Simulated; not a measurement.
# CH₄MoO₂S₂: a spread of methods and bases

How do the results and run time of CH₄MoO₂S₂ respond when the settings are drawn wide?

Computed with an electronic-structure code, Gaussian basis. Level: the settings change from run to run.

## (1) The relaxed structure

The geometry comes from an earlier relaxation with PBE0-D4 in a triple-zeta def2 set; it is a stationary point, not always the lowest conformer. Mo takes a core potential in def2 sets; no spin-orbit term is included.

SMILES `C[O][Mo]([OH])(=[S])=[S]`, 10 atoms, charge 0, spin multiplicity 1.

Atoms are counted from 1 here; the program's logs count them from 0.

Bond lengths: C1–O2 1.404 Å, C1–H7 1.093 Å, C1–H8 1.092 Å, C1–H9 1.094 Å, O2–Mo3 1.830 Å, Mo3–O4 1.864 Å, Mo3–S5 2.106 Å, Mo3–S6 2.103 Å, O4–H10 0.962 Å. Angles: O2–C1–H7 109.4°, O2–C1–H8 108.5°, O2–C1–H9 110.4°, H7–C1–H8 109.3°, H7–C1–H9 109.5°, H8–C1–H9 109.7°, C1–O2–Mo3 139.6°, O2–Mo3–O4 110.4°, O2–Mo3–S5 109.3°, O2–Mo3–S6 107.5°, O4–Mo3–S5 110.5°, O4–Mo3–S6 109.9°, S5–Mo3–S6 109.1°, Mo3–O4–H10 120.7°.

## (2) SVWN5/x2c-TZVPPall

Options: unrestricted orbitals, relativity set to scalar.

Input file in.yaml:

```yaml
crystal:
  periodic: [false, false, false]
  atoms:
    - {symbol: C, position_ang: [-0.011335, -1.836656, 0.486041]}
    - {symbol: O, position_ang: [-0.016759, -0.686943, -0.320473]}
    - {symbol: Mo, position_ang: [-0.117743, 1.132286, -0.154060]}
    - {symbol: O, position_ang: [1.167966, 1.955103, -1.223710]}
    - {symbol: S, position_ang: [-2.048933, 1.774788, -0.693570]}
    - {symbol: S, position_ang: [0.226372, 1.603416, 1.866389]}
    - {symbol: H, position_ang: [-1.024764, -2.241842, 0.548712]}
    - {symbol: H, position_ang: [0.645971, -2.578898, 0.027399]}
    - {symbol: H, position_ang: [0.348198, -1.595803, 1.490714]}
    - {symbol: H, position_ang: [0.914128, 2.423449, -2.024543]}
basis:
  gaussian: {orbitals: x2c-TZVPPall}
magnetization: {spin_polarized: true, initial_magnetization: 0}
hamiltonian: {xc: {name: SVWN5}, pseudopotentials: {relativity: scalar}}
output: {forces: true}
```

Command:

```bash
$ dft run in.yaml --threads 4 --pin off --events-out ev --progress --plain --max-ram 11315MiB
```

Output, cut to the lines that bear on the results:

```text
Functional definition: SVWN5
  name "SVWN5"
  cite "Dirac, Proc. Camb. Phil. Soc. 26, 376 (1930) doi:10.1017/S0305004100016108"
  cite "Slater, Phys. Rev. 81, 385 (1951) doi:10.1103/PhysRev.81.385"
  cite "Vosko, Wilk & Nusair, Can. J. Phys. 58, 1200 (1980) doi:10.1139/p80-159"
[...]
1833 factors; their error is unknown
[...]
mean field -136861.76721478 eV, -5029.5771769054 hartree, gradient 3.9e-5 eV, S^2 0.000000; 0 other end points of the search recorded, 0 dependent functions left out
[...]
reference -136861.76727400 eV, -5029.5771790817 hartree; 50, 50 occupied and 262, 262 virtual orbitals, 1833 factors
Total energy: -136861.76727400 eV, -5029.5771790817 hartree
Relativity: scalar
Atom 0 at    -0.011335    -1.836656     0.486041 Å, force    -0.006423     0.462016    -0.374771 eV/Å
Atom 1 at    -0.016759    -0.686943    -0.320473 Å, force    -0.018018    -0.159624     0.240631 eV/Å
Atom 2 at    -0.117743     1.132286    -0.154060 Å, force     0.216278    -0.100836    -0.287580 eV/Å
Atom 3 at     1.167966     1.955103    -1.223710 Å, force     0.089957    -0.305517     0.562449 eV/Å
Atom 4 at    -2.048933     1.774788    -0.693570 Å, force    -0.146711     0.052255    -0.024851 eV/Å
Atom 5 at     0.226372     1.603416     1.866389 Å, force     0.022809    -0.002099     0.172038 eV/Å
Atom 6 at    -1.024764    -2.241842     0.548712 Å, force    -0.279762    -0.118080     0.018758 eV/Å
Atom 7 at     0.645971    -2.578898     0.027399 Å, force     0.179383    -0.216008    -0.121802 eV/Å
Atom 8 at     0.348198    -1.595803     1.490714 Å, force     0.105890     0.106486     0.300944 eV/Å
Atom 9 at     0.914128     2.423449    -2.024543 Å, force    -0.163401     0.281408    -0.485815 eV/Å
Dipole moment:     0.155091    -0.428694    -0.242527 e Å
```

It took 8 s on 4 threads of Arm Neoverse V1, shared host; peak memory 0.69 GiB.

Largest force 0.646 eV/Å, dipole 2.48 D, ⟨S²⟩ 0.000.

## (3) wB97/cc-pVTZ-DK

Options: multiplicity 3, restricted open-shell orbitals.

in.yaml, as its differences from that of step 2:

```diff
@@ -14,5 +14,4 @@
 basis:
-  gaussian: {orbitals: x2c-TZVPPall}
-magnetization: {spin_polarized: true, initial_magnetization: 0}
-hamiltonian: {xc: {name: SVWN5}, pseudopotentials: {relativity: scalar}}
-output: {forces: true}
+  gaussian: {orbitals: cc-pVTZ-DK}
+magnetization: {spin_polarized: false, initial_magnetization: 2}
+hamiltonian: {xc: {name: wB97}}
```

The command is unchanged.

Output, cut to the lines that bear on the results:

```text
Functional definition: wB97
  name "wB97"
  cite "Chai & Head-Gordon, J. Chem. Phys. 128, 084106 (2008) doi:10.1063/1.2834918"
  cite "Becke, J. Chem. Phys. 107, 8554 (1997) doi:10.1063/1.475007"
[...]
  # The coefficients of nought are those of the uniform gas.
[...]
      + integral(e_c_pw_opposite_spin*poly(b97_u_opposite, 1, cos1, cos2, cos3, cos4))
1879 factors; their error is unknown
491 factors; integrals over basis functions are off by at most 2.4e-5 eV
[...]
mean field -137104.70214981 eV, -5038.5048711007 hartree, gradient 1.2e-5 eV, S^2 2.000000; 6 other end points of the search recorded, 0 dependent functions left out
reference -137104.70213382 eV, -5038.5048705131 hartree; 51, 49 occupied and 240, 242 virtual orbitals, 1879 factors
Total energy: -137104.70213382 eV, -5038.5048705131 hartree
Relativity: scalar
```

It took 2.6 min on 4 threads of Arm Neoverse V1, shared host; peak memory 2.2 GiB.

## (4) r2SCAN50/def2-TZVPP

Set apart from the defaults: finite nuclei, D3(BJ) dispersion, relativity set to scalar.

in.yaml, as its differences from that of step 3:

```diff
@@ -14,4 +14,4 @@
 basis:
-  gaussian: {orbitals: cc-pVTZ-DK}
-magnetization: {spin_polarized: false, initial_magnetization: 2}
-hamiltonian: {xc: {name: wB97}}
+  gaussian: {orbitals: def2-TZVPP, nuclear_model: gaussian}
+hamiltonian: {xc: {name: r2SCAN50}, dispersion: d3bj, pseudopotentials: {relativity: scalar}}
+output: {forces: true}
```

Same command.

Output, cut to the lines that bear on the results:

```text
Warning: the engine holds no damping parameters fitted to this dispersion correction and functional, so the run takes those fitted to r2scan50 beside the three-body term, which d3bj leaves out (hamiltonian.dispersion, under Limitations)
Functional definition: r2SCAN50
  name "r2SCAN50"
  cite "Bursch, Neugebauer, Ehlert & Grimme, J. Chem. Phys. 156, 134105 (2022) doi:10.1063/5.0086040"
  cite "Furness, Kaplan, Ning, Perdew & Sun, J. Phys. Chem. Lett. 11, 8208 (2020) doi:10.1021/acs.jpclett.0c02405"
  cite "Furness, Kaplan, Ning, Perdew & Sun, J. Phys. Chem. Lett. 11, 9248 (2020) doi:10.1021/acs.jpclett.0c03077"
  parent r2scan
[...]
1901 factors; their error is unknown
[...]
mean field -28777.27214024 eV, -1057.5452452183 hartree, gradient 7.9e-5 eV, S^2 0.000000; 0 other end points of the search recorded, 0 dependent functions left out
[...]
reference -28777.27215057 eV, -1057.5452455979 hartree; 36, 36 occupied and 253, 253 virtual orbitals, 1901 factors
Total energy: -28777.40598448 eV, -1057.5501639032 hartree
Relativity: scalar
Atom 0 at    -0.011335    -1.836656     0.486041 Å, force    -0.000841    -0.000785    -0.008263 eV/Å
Atom 1 at    -0.016759    -0.686943    -0.320473 Å, force    -0.026430     0.367758     0.272895 eV/Å
Atom 2 at    -0.117743     1.132286    -0.154060 Å, force    -0.166282     0.010589     0.214246 eV/Å
Atom 3 at     1.167966     1.955103    -1.223710 Å, force    -0.616724     0.046301    -0.221274 eV/Å
Atom 4 at    -2.048933     1.774788    -0.693570 Å, force     0.765039    -0.250419     0.205037 eV/Å
Atom 5 at     0.226372     1.603416     1.866389 Å, force    -0.135224    -0.186138    -0.825155 eV/Å
Atom 6 at    -1.024764    -2.241842     0.548712 Å, force     0.340831     0.155108    -0.030182 eV/Å
Atom 7 at     0.645971    -2.578898     0.027399 Å, force    -0.221362     0.266737     0.146745 eV/Å
Atom 8 at     0.348198    -1.595803     1.490714 Å, force    -0.117091    -0.061614    -0.345870 eV/Å
Atom 9 at     0.914128     2.423449    -2.024543 Å, force     0.178085    -0.347537     0.591821 eV/Å
Dipole moment:     0.137708    -0.401438    -0.236641 e Å
```

It took 17 s on 4 threads of Arm Neoverse V1, shared host; peak memory 1.2 GiB.

Largest force 0.857 eV/Å, dipole 2.33 D.

## (5) wB97X-V/STO-3G

Options: a grid of angular degree 47.

in.yaml, as its differences from that of step 4:

```diff
@@ -14,4 +14,4 @@
 basis:
-  gaussian: {orbitals: def2-TZVPP, nuclear_model: gaussian}
-hamiltonian: {xc: {name: r2SCAN50}, dispersion: d3bj, pseudopotentials: {relativity: scalar}}
+  gaussian: {orbitals: STO-3G, final_grid: {core_spheres: 20, valence_spheres: 16, degree: 47}}
+hamiltonian: {xc: {name: wB97X-V}}
 output: {forces: true}
```

The command is unchanged.

Output, cut to the lines that bear on the results:

```text
Functional definition: wB97X-V
  name "wB97X-V"
  cite "Mardirossian & Head-Gordon, Phys. Chem. Chem. Phys. 16, 9904 (2014) doi:10.1039/C3CP54374A"
  cite "Becke, J. Chem. Phys. 107, 8554 (1997) doi:10.1063/1.475007"
  cite "Vydrov & Van Voorhis, J. Chem. Phys. 133, 244103 (2010) doi:10.1063/1.3521275"
[...]
      + integral(e_c_pw_opposite_spin*poly(b97_u_opposite, cos0, cos1)) + vv10(b, c)
809 factors; integrals over basis functions are off by at most 2.4e-4 eV
229 factors; integrals over basis functions are off by at most 1.3e-6 eV
[...]
mean field -133703.89269734 eV, -4913.5274288736 hartree, gradient 4.1e-5 eV, S^2 0.000000; 0 other end points of the search recorded, 0 dependent functions left out
[...]
reference -133703.89269606 eV, -4913.5274288267 hartree; 50, 50 occupied and 14, 14 virtual orbitals, 809 factors
Total energy: -133703.89269606 eV, -4913.5274288267 hartree
Atom 0 at    -0.011335    -1.836656     0.486041 Å, force    -0.021431    -0.129473     0.400121 eV/Å
Atom 1 at    -0.016759    -0.686943    -0.320473 Å, force    -0.042146     3.452507    -1.294335 eV/Å
Atom 2 at    -0.117743     1.132286    -0.154060 Å, force    -1.184889     0.645589     1.044248 eV/Å
Atom 3 at     1.167966     1.955103    -1.223710 Å, force    -0.233085    -2.476385     3.741973 eV/Å
Atom 4 at    -2.048933     1.774788    -0.693570 Å, force     2.886085    -1.057283     0.777958 eV/Å
Atom 5 at     0.226372     1.603416     1.866389 Å, force    -0.398172    -0.604563    -3.054192 eV/Å
Atom 6 at    -1.024764    -2.241842     0.548712 Å, force    -0.594733    -0.455599     0.191181 eV/Å
Atom 7 at     0.645971    -2.578898     0.027399 Å, force     0.399434    -0.637187    -0.136119 eV/Å
Atom 8 at     0.348198    -1.595803     1.490714 Å, force     0.200106    -0.130949     0.728108 eV/Å
Atom 9 at     0.914128     2.423449    -2.024543 Å, force    -1.011170     1.393343    -2.398942 eV/Å
Dipole moment:     0.176108    -0.313052    -0.284947 e Å
```

Wall time 5.5 s (4 threads of Arm Neoverse V1, shared host); peak memory 0.26 GiB.

Largest force 4.493 eV/Å, dipole 2.20 D.

## (6) B97M-V/def2-SVP

Options: atoms shaken by 0.15 Å, a point charge of -1.00 e beside it, relativity set to scalar, high accuracy.

Input file in.yaml:

```yaml
crystal:
  periodic: [false, false, false]
  atoms:
    - {symbol: C, position_ang: [0.052195, -1.721152, 0.602927]}
    - {symbol: O, position_ang: [-0.399125, -0.450564, -0.003000]}
    - {symbol: Mo, position_ang: [0.029628, 1.237756, 0.159767]}
    - {symbol: O, position_ang: [0.845055, 1.865744, -1.335308]}
    - {symbol: S, position_ang: [-2.108518, 1.828735, -0.825543]}
    - {symbol: S, position_ang: [0.476910, 1.627152, 1.736561]}
    - {symbol: H, position_ang: [-0.877639, -2.123898, 0.445615]}
    - {symbol: H, position_ang: [0.649239, -2.665251, 0.024819]}
    - {symbol: H, position_ang: [0.600045, -1.773339, 1.518761]}
    - {symbol: H, position_ang: [1.066147, 2.497637, -1.901379]}
basis:
  gaussian: {orbitals: def2-SVP, point_charges: [{charge: -1.00, position_ang: [4.638, 0.653, 0.736]}]}
hamiltonian: {xc: {name: B97M-V}, pseudopotentials: {relativity: scalar}}
accuracy: high
output: {forces: true}
```

Launched as before.

Output, cut to the lines that bear on the results:

```text
Functional definition: B97M-V
  name "B97M-V"
  cite "Mardirossian & Head-Gordon, J. Chem. Phys. 142, 074111 (2015) doi:10.1063/1.4907719"
  cite "Becke, J. Chem. Phys. 107, 8554 (1997) doi:10.1063/1.475007"
  cite "Vydrov & Van Voorhis, J. Chem. Phys. 133, 244103 (2010) doi:10.1063/1.3521275"
  # Of w^i u^j: cxij and so on, Table III.
[...]
  gx(w, u) = cx00 + cx01*u + cx02*u^2 + (cx10 + cx11*u)*w
  gss(w, u) = css00 + css02*u^2 + css10*w + (css32*w^3 + css42*w^4)*u^2
  gos(w, u) = cos00 + cos01*u + cos03*u^3 + cos10*w + cos32*w^3*u^2
[...]
      + integral(e_c_pw_mod_opposite_spin*gos(b97_w_opposite, b97_u_opposite)) + vv10(b, c)
2857 factors; integrals over basis functions are off by at most 1.3e-8 eV
[...]
mean field -28756.45675569 eV, -1056.7802939452 hartree, gradient 4.0e-8 eV, S^2 0.000000; 0 other end points of the search recorded, 0 dependent functions left out
[...]
Relativity: scalar
Atom 0 at     0.052195    -1.721152     0.602927 Å, force     1.138571    -1.439042    -3.092847 eV/Å
Atom 1 at    -0.399125    -0.450564    -0.003000 Å, force     2.590319    -5.838121     0.713330 eV/Å
Atom 2 at     0.029628     1.237756     0.159767 Å, force   -12.798901    -3.971370   -33.034593 eV/Å
Atom 3 at     0.845055     1.865744    -1.335308 Å, force     0.455215    -3.537761     2.903359 eV/Å
Atom 4 at    -2.108518     1.828735    -0.825543 Å, force     1.766403     0.198031     2.216295 eV/Å
Atom 5 at     0.476910     1.627152     1.736561 Å, force     8.893186     8.130724    31.055877 eV/Å
Atom 6 at    -0.877639    -2.123898     0.445615 Å, force    -2.676745    -2.118987     1.511108 eV/Å
Atom 7 at     0.649239    -2.665251     0.024819 Å, force    -0.666578     3.382858     0.082403 eV/Å
Atom 8 at     0.600045    -1.773339     1.518761 Å, force    -0.246903     0.929067     1.203115 eV/Å
Atom 9 at     1.066147     2.497637    -1.901379 Å, force     1.756374     4.275208    -3.588851 eV/Å
Dipole moment:     1.407512    -0.485067     0.520274 e Å
```

Wall time 72 s (4 threads of Arm Neoverse V1, shared host); peak memory 0.92 GiB.

Largest force 35.649 eV/Å, dipole 7.57 D.

(Continued in part 2 of 2.)
